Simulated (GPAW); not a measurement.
The system is LiRh.

```
CELL_PARAMETERS angstrom
2.65230 0.00000 0.00000
-1.32615 2.29696 0.00000
0.00000 0.00000 4.32660
ATOMIC_POSITIONS crystal
Rh 0.66667 0.33333 0.00000
Li 0.00000 0.00000 0.50000
```

The cell comes from a database or a generator and needn't be the stable form of this composition.

* Program: GPAW 26.7.0
* Task: relaxation of cell and atoms
* Functional: PBEsol
* Dispersion: D4
* Potentials or basis: PAW data sets generated in the run's folder for this functional
* Cutoff: 800 eV
* Basis: pw
* k mesh: 8 × 8 × 5
* Occupations: fermi-dirac, width 0.05 eV
* Spin: no spin polarisation

At the start: pressure -4.0 GPa; volume 13.18 Å³/atom.

Question: How do energy, volume and symmetry change on relaxing?

Answer: Over 7 steps the energy falls by 5.5 meV/atom and the volume is 12.76 Å³/atom (-3.1 %); space group P-6m2 (No. 187, to 0.05 Å).

Step by step:
```csv
step,energy change (eV),largest force (eV/Å),pressure (GPa),volume (Å³)
1,0.0000,0.0000,-3.98,26.36
2,-0.0044,0.0000,-3.12,26.17
3,-0.0108,0.0000,0.08,25.55
4,-0.0108,0.0000,-0.08,25.57
5,-0.0109,0.0000,-0.20,25.58
6,-0.0110,0.0000,-0.20,25.56
7,-0.0110,0.0000,-0.08,25.53
```

Final structure:
```xyz
2
Lattice="2.6249 0.0000 0.0000 -1.3124 2.2732 0.0000 0.0000 0.0000 4.2785" Properties=species:S:1:pos:R:3 pbc="T T T"
Rh    1.3124    0.7577    0.0000
Li    0.0000    0.0000    2.1392
```

Caveat: the real-space grid changes only in steps as the cell moves; pairwise dispersion overbinds metals, which lowers pressure and volume.

Timing: the PBEsol+D4 cell relaxation behind this (2 atoms in its input) took 76 s of wall time on one thread of Arm Neoverse V2. The host was shared with other jobs.
